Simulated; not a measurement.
# H interstitial in KTaO3, part 2 of 2

Aim: make a H interstitial in a supercell of 40 atoms of KTaO3, relax it, and find its formation energy, moment and surroundings.

DFT PBE, scalar-relativistic, plane waves, PAW.

## 5. More of the same log: H interstitial, charge +0, atoms relaxed at the host's cell

Output, continued:

```text
  k-point 1 ↑: bands = ["-59.1965", "-59.1963", "-59.1962", "-59.1960", "-59.1559", "-59.1556", "-59.1545", "-59.1542", "-25.7559", "-25.7503", "-25.7500", "-25.7493", "-25.7335", "-25.7309", "-25.7306", "-25.7282", "-25.7066", "-25.7040", "-25.7028", "-25.7025", "-25.6979", "-25.6970", "-25.6967", "-25.6915", "-25.6674", "-25.6654", "-25.6645", "-25.6626", "-25.6500", "-25.6497", "-25.6491", "-25.6459", "-18.8588", "-18.8458", "-18.8371", "-18.8335", "-18.8243", "-18.8233", "-18.8195", "-18.8029", "-8.8420", "-8.7308", "-8.7081", "-8.7067", "-8.4623", "-8.4612", "-8.4318", "-8.2311", "-8.2011", "-8.1835", "-8.1834", "-8.1814", "-7.7717", "-7.7125", "-7.7095", "-7.7081", "-7.6735", "-7.6648", "-7.6647", "-7.6427", "-7.6416", "-7.6339", "-7.6077", "-7.5948", "-2.6395", "-2.5686", "-2.5099", "-2.4665", "-2.4492", "-2.4359", "-2.4339", "-2.4297", "-2.4235", "-2.4205", "-2.4143", "-2.4132", "-2.4073", "-2.3967", "-2.3823", "-2.3726", "-2.3673", "-2.3387", "-2.3315", "-2.3241", "-2.3224", "-2.3067", "-2.2983", "-2.2934", "3.4717", "3.4986", "3.4994", "3.5130", "3.5460", "3.5465", "3.5621", "3.5781", "3.6097", "3.6107", "3.6207", "3.6350", "3.9693", "4.4311", "4.4422", "4.5923", "4.7722", "4.8536", "5.1760", "5.2920", "5.3147", "5.4056", "5.4463", "5.4783", "5.4900", "5.5474", "5.5765", "5.5974", "5.6012", "5.6107", "5.6247", "5.6890", "5.6906", "5.7360", "5.7715", "5.7784", "5.8736", "5.8811", "5.8900", "6.1478", "6.1505", "6.1809", "6.6355", "6.6812", "6.7360", "6.7794", "6.7989", "6.8710", "7.0362", "7.1830", "7.1968", "7.2545", "7.2971", "7.3370", "7.3636", "7.3750", "7.3877", "7.4181", "7.4282", "7.4382", "7.4626", "7.4751", "7.4880", "7.5068", "7.5321", "7.5603", "8.1151", "8.1446", "8.1789", "8.2068", "8.2102", "8.2667", "10.2275", "11.3638", "11.4590", "11.4753", "11.5205", "11.5325", "11.5570", "13.0615", "13.0646", "13.0780", "13.0880", "13.0989", "13.1115", "13.1127", "13.1195", "13.1422", "13.1676", "13.1789", "13.1944", "14.0529", "14.0696", "14.0907", "14.0915", "14.1707", "14.1749", "15.8359", "15.8788", "15.9124", "15.9164", "15.9245", "15.9354", "16.4870", "16.5026", "16.5065", "16.8342", "16.8438", "16.9203", "17.1191", "17.3081", "17.6778", "17.6895", "17.7042", "17.8139"]
  k-point 2 ↑: bands = ["-59.1965", "-59.1963", "-59.1962", "-59.1960", "-59.1559", "-59.1556", "-59.1545", "-59.1542", "-25.7559", "-25.7502", "-25.7500", "-25.7493", "-25.7335", "-25.7309", "-25.7306", "-25.7282", "-25.7066", "-25.7040", "-25.7027", "-25.7025", "-25.6979", "-25.6970", "-25.6967", "-25.6915", "-25.6674", "-25.6654", "-25.6645", "-25.6626", "-25.6500", "-25.6497", "-25.6491", "-25.6459", "-18.8588", "-18.8458", "-18.8371", "-18.8335", "-18.8243", "-18.8233", "-18.8195", "-18.8029", "-8.8420", "-8.7308", "-8.7082", "-8.7067", "-8.4624", "-8.4611", "-8.4318", "-8.2311", "-8.2011", "-8.1837", "-8.1833", "-8.1814", "-7.7717", "-7.7125", "-7.7095", "-7.7082", "-7.6735", "-7.6648", "-7.6646", "-7.6430", "-7.6414", "-7.6339", "-7.6076", "-7.5948", "-2.6394", "-2.5687", "-2.5098", "-2.4664", "-2.4491", "-2.4361", "-2.4341", "-2.4296", "-2.4235", "-2.4205", "-2.4141", "-2.4134", "-2.4074", "-2.3966", "-2.3823", "-2.3725", "-2.3673", "-2.3387", "-2.3315", "-2.3242", "-2.3224", "-2.3067", "-2.2984", "-2.2934", "3.4717", "3.4986", "3.4994", "3.5134", "3.5460", "3.5463", "3.5621", "3.5781", "3.6097", "3.6106", "3.6207", "3.6350", "3.9690", "4.4311", "4.4422", "4.5923", "4.7721", "4.8535", "5.1753", "5.2923", "5.3147", "5.4056", "5.4465", "5.4785", "5.4894", "5.5474", "5.5770", "5.5962", "5.6022", "5.6110", "5.6247", "5.6886", "5.6903", "5.7358", "5.7716", "5.7786", "5.8739", "5.8814", "5.8901", "6.1480", "6.1508", "6.1811", "6.6383", "6.6809", "6.7366", "6.7797", "6.7984", "6.8714", "7.0337", "7.1833", "7.1970", "7.2540", "7.2977", "7.3369", "7.3635", "7.3751", "7.3871", "7.4177", "7.4280", "7.4383", "7.4625", "7.4749", "7.4881", "7.5053", "7.5322", "7.5602", "8.1151", "8.1446", "8.1788", "8.2068", "8.2102", "8.2667", "10.2311", "11.3632", "11.4588", "11.4758", "11.5203", "11.5323", "11.5541", "13.0615", "13.0645", "13.0774", "13.0883", "13.0979", "13.1112", "13.1124", "13.1202", "13.1427", "13.1677", "13.1792", "13.1961", "14.0528", "14.0697", "14.0905", "14.0915", "14.1704", "14.1750", "15.8359", "15.8788", "15.9126", "15.9164", "15.9244", "15.9355", "16.4870", "16.5024", "16.5065", "16.8350", "16.8436", "16.9204", "17.1192", "17.3085", "17.6759", "17.6900", "17.7029", "17.8121"]
  k-point 3 ↓: bands = ["-59.1963", "-59.1961", "-59.1960", "-59.1959", "-59.1454", "-59.1449", "-59.1434", "-59.1432", "-25.7556", "-25.7500", "-25.7497", "-25.7490", "-25.7323", "-25.7298", "-25.7294", "-25.7271", "-25.6976", "-25.6967", "-25.6964", "-25.6912", "-25.6881", "-25.6827", "-25.6827", "-25.6821", "-25.6633", "-25.6614", "-25.6603", "-25.6585", "-25.6308", "-25.6298", "-25.6293", "-25.6241", "-18.8582", "-18.8455", "-18.8336", "-18.8327", "-18.8226", "-18.8218", "-18.8007", "-18.7821", "-8.8346", "-8.7087", "-8.7031", "-8.7011", "-8.4468", "-8.4466", "-8.4317", "-8.2302", "-8.1952", "-8.1754", "-8.1748", "-8.1540", "-7.7681", "-7.7083", "-7.7063", "-7.6896", "-7.6702", "-7.6563", "-7.6556", "-7.6344", "-7.6278", "-7.6164", "-7.5885", "-7.5821", "-2.5894", "-2.5660", "-2.4860", "-2.4592", "-2.4336", "-2.4319", "-2.4303", "-2.4225", "-2.4192", "-2.4147", "-2.4127", "-2.4045", "-2.3976", "-2.3917", "-2.3705", "-2.3671", "-2.3663", "-2.3312", "-2.3281", "-2.3182", "-2.3159", "-2.2997", "-2.2911", "-2.2864", "3.4724", "3.4998", "3.5006", "3.5296", "3.5541", "3.5553", "3.5627", "3.5783", "3.6183", "3.6200", "3.6261", "3.6489", "4.3071", "4.4348", "4.4450", "4.6248", "4.8099", "4.8566", "5.2733", "5.3061", "5.3196", "5.4478", "5.4641", "5.4831", "5.4999", "5.5729", "5.5875", "5.6020", "5.6083", "5.6148", "5.6301", "5.6987", "5.7001", "5.7599", "5.7778", "5.7844", "5.8796", "5.8898", "5.9050", "6.1627", "6.1657", "6.1814", "6.6667", "6.6864", "6.7531", "6.7843", "6.8116", "6.8859", "7.1601", "7.1955", "7.2046", "7.2886", "7.3221", "7.3406", "7.3777", "7.3847", "7.3930", "7.4250", "7.4378", "7.4472", "7.4796", "7.4873", "7.4914", "7.5344", "7.5372", "7.5679", "8.1208", "8.1486", "8.2061", "8.2127", "8.2153", "8.2812", "11.3601", "11.4581", "11.4817", "11.5245", "11.5397", "11.5407", "12.7144", "13.0695", "13.0740", "13.0827", "13.0925", "13.1072", "13.1192", "13.1250", "13.1405", "13.1605", "13.1824", "13.1924", "13.3948", "14.0565", "14.0751", "14.0993", "14.1249", "14.1818", "14.2407", "15.8601", "15.8794", "15.9235", "15.9248", "15.9462", "15.9483", "16.4996", "16.5077", "16.5174", "16.8439", "16.8559", "16.9403", "17.1196", "17.3464", "17.6944", "17.7094", "17.7109", "17.8338"]
--- Relaxed structure (5 steps of the walk, 5 accepted, 0 SCFs on fresh bases) ---
  F+E_penalty+E_count = -105438.48429134 eV   max|allowed force component| = 6.887e-3 eV/Å
  atoms:
    - { symbol: K, position: [0.25035020186844226, 0.24993963240555522, 0.2496511079903863] }
    - { symbol: K, position: [0.7503625874076348, 0.24997342928599103, 0.2503846627626207] }
    - { symbol: K, position: [0.2503697974906241, 0.7499262892612462, 0.25038165349629166] }
    - { symbol: K, position: [0.7503632762443284, 0.7499474697903968, 0.27046189733159487] }
    - { symbol: K, position: [0.25036681761244994, 0.24995534191610042, 0.7514509859424989] }
    - { symbol: K, position: [0.7503562494347635, 0.24994012693425627, 0.7507169683491902] }
    - { symbol: K, position: [0.2503564385833987, 0.7499205929149418, 0.7507348587642257] }
    - { symbol: K, position: [0.7503453128646792, 0.7498879125412686, 0.7307263339814318] }
    - { symbol: Ta, position: [0.49957308918090104, 0.49917827074054116, 0.5005553011052503] }
    - { symbol: Ta, position: [1.0012455411525212, 0.499011622646514, 0.5005642172821609] }
    - { symbol: Ta, position: [0.4995054307945847, 1.0008590961330284, 0.5005612712235944] }
    - { symbol: Ta, position: [1.001168423921419, 1.0006871093790703, 0.5005480526823995] }
    - { symbol: Ta, position: [0.4997165785457827, 0.4992971335496018, 1.0005546279734656] }
    - { symbol: Ta, position: [1.000755412803194, 0.499708508774769, 1.0005647769947343] }
    - { symbol: Ta, position: [0.5000804755156067, 1.0003525106504143, 1.0005640487727825] }
    - { symbol: Ta, position: [1.0011151974431183, 1.0007405197583292, 1.0005464012871434] }
    - { symbol: O, position: [0.0002962120432325988, -5.2723881268684665e-5, 0.25086616234587966] }
    - { symbol: O, position: [0.5001932385522364, 3.870464800824448e-5, 0.25089811048732674] }
    - { symbol: O, position: [0.000429645455354947, 0.49978093375327154, 0.25088488598133385] }
    - { symbol: O, position: [0.5002341362353785, 0.4998774929736374, 0.2508777094495628] }
    - { symbol: O, position: [0.00033223631248679905, -5.842888856634408e-5, 0.7502724781808703] }
    - { symbol: O, position: [0.5001638550603463, 6.589002295717722e-5, 0.7502388168960099] }
    - { symbol: O, position: [0.00037826829715156655, 0.4997751075721101, 0.7502225313052225] }
    - { symbol: O, position: [0.5003022974823935, 0.499842170707178, 0.7502419537527568] }
    - { symbol: O, position: [0.0009784934135063806, 0.2498572127545275, 0.5005518512848822] }
    - { symbol: O, position: [0.4996172758752822, 0.2499162726634975, 0.5005365096283289] }
    - { symbol: O, position: [0.0014283720160175924, 0.7498829355021613, 0.5005568678708266] }
    - { symbol: O, position: [0.49912292922046164, 0.7499033233839343, 0.5005712296324254] }
    - { symbol: O, position: [0.002190603457744564, 0.2498444782918505, 1.0005557338738638] }
    - { symbol: O, position: [0.49840419636410715, 0.2499961574653294, 1.000583727431276] }
    - { symbol: O, position: [0.006211149082659665, 0.749790676322431, 1.0005673634342138] }
    - { symbol: O, position: [0.4943851082455219, 0.7500117092936442, 1.0005605328484366] }
    - { symbol: O, position: [0.2503038001998436, 0.49921199729821103, 0.500584046829119] }
    - { symbol: O, position: [0.7503017058837615, 0.49872599067168416, 0.5005296402426666] }
    - { symbol: O, position: [0.2502489066239856, 1.0005755083440717, 0.5005565729952753] }
    - { symbol: O, position: [0.7502631502979827, 1.0010721281080865, 0.5005944318097253] }
    - { symbol: O, position: [0.250363540628353, 0.49790382897443547, 1.000524953215485] }
    - { symbol: O, position: [0.7503653720783252, 0.4941790576735083, 1.000567568575655] }
    - { symbol: O, position: [0.2501989724158221, 1.0019072821139687, 1.000592486376119] }
    - { symbol: O, position: [0.7501669587803389, 1.005785860299265, 1.0005288244008987] }
    - { symbol: H, position: [0.7502358755142547, 0.7500039565500383, 0.000606583312067158] }
--- Löwdin populations: 41 sites ---
  site symbol       q [e]    m [muB]
     0      K      8.2055     0.0002
     1      K      8.2068     0.0009
     2      K      8.2068     0.0009
     3      K      8.2012     0.0108
     4      K      8.2055     0.0002
     5      K      8.2068     0.0009
     6      K      8.2068     0.0009
     7      K      8.2012     0.0108
     8     Ta     11.3330     0.0003
     9     Ta     11.3330     0.0003
    10     Ta     11.3330     0.0003
    11     Ta     11.3330     0.0003
    12     Ta     11.3270     0.0219
    13     Ta     11.3271     0.0226
    14     Ta     11.3270     0.0225
    15     Ta     11.3270     0.0215
    16      O      6.7564    -0.0004
    17      O      6.7563    -0.0004
    18      O      6.7564    -0.0004
    19      O      6.7564    -0.0004
    20      O      6.7563    -0.0004
    21      O      6.7564    -0.0004
    22      O      6.7564    -0.0004
    23      O      6.7564    -0.0004
    24      O      6.7509    -0.0000
    25      O      6.7509    -0.0000
    26      O      6.7688     0.0002
    27      O      6.7688     0.0002
    28      O      6.7498     0.0016
    29      O      6.7497     0.0016
    30      O      6.7396     0.0274
    31      O      6.7397     0.0273
    32      O      6.7509    -0.0000
    33      O      6.7687     0.0002
    34      O      6.7509    -0.0000
    35      O      6.7687     0.0002
    36      O      6.7498     0.0016
    37      O      6.7396     0.0273
    38      O      6.7498     0.0016
    39      O      6.7395     0.0276
    40      H      1.0794     0.7527
  spilling = 0.004838 (of n_electrons = 321.000000)
```

Wall time 3 min (8 threads of Intel Xeon at 2.50GHz (Skylake/Cascade Lake), shared host); peak memory 3.8 GiB.

The steps of the relaxation:

```tsv
step	energy from step 1 (eV/cell)	largest force component (eV/Å)
1	0.0000	1.3512
2	-0.3435	0.3872
3	-0.3810	0.1436
4	-0.3898	0.0069
5	-0.3898	0.0069
```

Step 1 is the start. Step 5 solves the same geometry again.

Largest move: K8, 0.21 Å.

Total moment 1.00 μB. The largest moments inside atomic spheres (μB): H41 (0.60).

For the maps the cell is shifted so that the defect's site lies at its middle.

Density in a lattice plane of the grid's cell (edges 8.05 and 8.05 Å, at 0.488 of the third edge), which holds Ta and O and H.

Ten even steps from '0' (0.02 e/Å³) to '9' (7.46 e/Å³):
```
000002431000000002431000
000000100000000000110000
110001220000110001220000
651025553014751025553013
972135454115972126454115
431014552002431014552012
000001110000000001110000
000001110000000000110000
000014641000000003651000
000016961000110014982000
000003531000000002441000
000000100000000000110000
100001220000000001220000
641025553013541025553013
972135454116972136454116
531014552013541014552012
000001110000000001110000
000001110000000001110000
000013641000000003651000
000016972000000015972000
```
Columns run along the first of these edges and rows up along the second, over one cell in 24 and 20 even steps from the bottom left corner. Atoms in the plane (fractional): Ta at (0.26, 0.26), Ta at (0.76, 0.26), Ta at (0.26, 0.76), Ta at (0.76, 0.76), O at (0.76, 0.01), O at (0.25, 0.01), O at (0.76, 0.51), O at (0.25, 0.51), O at (0.01, 0.25), O at (0.51, 0.25), O at (0.01, 0.76), O at (0.51, 0.76), H at (0.51, 0.51).

ELF in the same plane.

Ten even steps from '0' (0.01) to '9' (1.00):
```
000378787400000378787410
431024443112431024443102
775114542147775114542147
677257466267677247466167
257265036277358355037267
787247675158787247675158
764112331024543112331036
210145654102331135665201
000477677328994268678510
001586367339996267358620
000378787227983168777510
321134442101221023443102
775114542136664114542137
677256466268777247466167
257265036277358355037267
777247675268777247675168
774112331136774112331036
210146664101220135664201
000477677500000378678510
001586268610000477258620
```
Columns run along the first of these edges and rows up along the second, over one cell in 24 and 20 even steps from the bottom left corner. Atoms in the plane (fractional): Ta at (0.26, 0.26), Ta at (0.76, 0.26), Ta at (0.26, 0.76), Ta at (0.76, 0.76), O at (0.76, 0.01), O at (0.25, 0.01), O at (0.76, 0.51), O at (0.25, 0.51), O at (0.01, 0.25), O at (0.51, 0.25), O at (0.01, 0.76), O at (0.51, 0.76), H at (0.51, 0.51).

Both are smooth fields of the valence electrons: close to the nuclei they are not physical.

Spin density (up less down) in a lattice plane of the grid's cell (edges 8.05 and 8.05 Å, at 0.488 of the third edge), which holds Ta and O and H.

Ten even steps from ' ' (0.00 e/Å³) to '@' (1.10 e/Å³):
```
                                                
                                                
                                                
                                                
                                                
                                                
                                                
                                                
                      ::==--..                  
              ..      ==@@++..                  
                      ..--::                    
                                                
                                                
                                                
                                                
                                                
                                                
                                                
                                                
                                                
```
Columns run along the first of these edges and rows up along the second, over one cell in 24 and 20 even steps from the bottom left corner. Atoms in the plane (fractional): Ta at (0.26, 0.26), Ta at (0.76, 0.26), Ta at (0.26, 0.76), Ta at (0.76, 0.76), O at (0.76, 0.01), O at (0.25, 0.01), O at (0.76, 0.51), O at (0.25, 0.51), O at (0.01, 0.25), O at (0.51, 0.25), O at (0.01, 0.76), O at (0.51, 0.76), H at (0.51, 0.51).

Outside the cores ELF peaks at 1.00 at H; 0.83 in the shell around O, 0.6 Å from O; 0.83 beside O, off the lines to its neighbours, 0.7 Å from O.

## 6. Formation energy and levels

| charge | E(defect cell) - E(host) (eV) | formation energy (eV) | moment over the host's (μB) | largest move (Å) | neighbours |
| --- | --- | --- | --- | --- | --- |
| 0 | -12.473 | 3.40 | 1.00 | 0.16 | 4 O at 2.06 Å, 2 K at 2.17 Å |

Atoms are taken from and returned to the elements' standard states: H -15.872 eV an atom at this level.

## 7. Results

The summary covers parts 1 to 2.

| quantity | value |
| --- | --- |
| formation energy, neutral | 3.40 eV |
| moment, neutral | 1.00 μB |
| nearest atoms after relaxation, one image of each, neutral | 4 O at 2.06 Å, 2 K at 2.17 Å |

**Reading.** Forming the neutral defect takes 3.40 eV with the elements as reservoirs. The neutral defect changes the cell's moment by 1.00 μB. A cell of 40 sites leaves finite-size errors of tenths of an eV, or more where the defect fills or empties host bands. Other minima may exist. These runs have no spin-orbit coupling; with Ta it would split and shift bands.
